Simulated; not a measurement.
Runs of the program on HfB. The structure is cubic, space group Fm-3m (No. 225). The conventional cell has a = 4.620 Å, b = 4.620 Å, c = 4.620 Å, α = 90.00°, β = 90.00°, γ = 90.00°. Around Hf (site symmetry m-3m) lie 6 B at 2.31 Å. B (site symmetry m-3m) is surrounded by 6 Hf at 2.31 Å.

```tsv
task	level	cell	cutoff (eV)	smearing	points for each segment of the path	gap on the mesh (eV)	pressure (GPa)	relaxed volume (Å³/atom)
single point	PBE	as given	420	gaussian 0.017 eV	-	none	29.3	-
band structure	r2SCAN	as given	500	fermi-dirac 0.05 eV	14	none	28.9	-
single point	PBE	as given	420	gaussian 0.021 eV	-	none	29.3	-
single point	PBE	as given	420	gaussian 0.023 eV	-	none	29.3	-
single point	PBE	as given	420	gaussian 0.016 eV	-	none	29.3	-
relaxation of cell and atoms	RPBE	relaxed	420	fermi-dirac 0.05 eV	-	none	0.0	(a)
band structure	BLYP	as given	420	fermi-dirac 0.05 eV	14	none	36.4	-
band structure	revPBE	as given	420	fermi-dirac 0.05 eV	14	none	32.5	-
single point	PBE	as given	420	gaussian 0.012 eV	-	none	29.3	-
band structure	RPBE	as given	420	fermi-dirac 0.05 eV	14	none	33.5	-
relaxation of cell and atoms	revPBE	relaxed	420	fermi-dirac 0.05 eV	-	none	0.0	14.33
single point	PBE	as given	420	gaussian 0.015 eV	-	none	29.3	-
```

Alike in all rows: potentials or basis built-in PAW; no spin polarisation; k mesh 10 × 10 × 10.

Estimate the missing entries.

(a) 14.41.

Caveats: the pressure on the cell as given is tens of GPa (some runs); the PAW data sets come from PBE, with cores solved anew for the run's functional, which leaves a small shift of forces and pressure (some runs); spin-orbit coupling is left out, which moves the levels of the heavy elements (some runs); the volume moved by over 15 % (some runs); the plane-wave basis is chosen anew once the cell has moved, so the energies of steps on either side of that aren't comparable (some runs); the volume moved by +17 % from the deposited cell, more than functionals usually miss (some runs); the volume moved by +16 % from the deposited cell, more than functionals usually miss (some runs).

A k mesh can miss the band edges, and the runs leave out spin-orbit coupling on Hf.

A gap of «none» marks a metal or a gap under the smearing width.

Wall-clock times with 2 atoms in the input: PBE single point (6 runs), 0.54 to 0.76 s each; RPBE band structure, 1.1 s; revPBE band structure, 1.2 s; BLYP band structure, 1.3 s; r2SCAN band structure, 2.3 s; revPBE cell relaxation, 4.3 s; RPBE cell relaxation, 4.5 s. They ran on 2 threads of Intel Xeon 6975P-C (Granite Rapids). Launch command: `dft run input.yaml --threads 2 --pin off --max-ram 5632MiB --backend cpu --events-out ev --progress --plain --runs-dir out`. Each time covers all that its run computed. The hosts were shared, and the program was a development build.
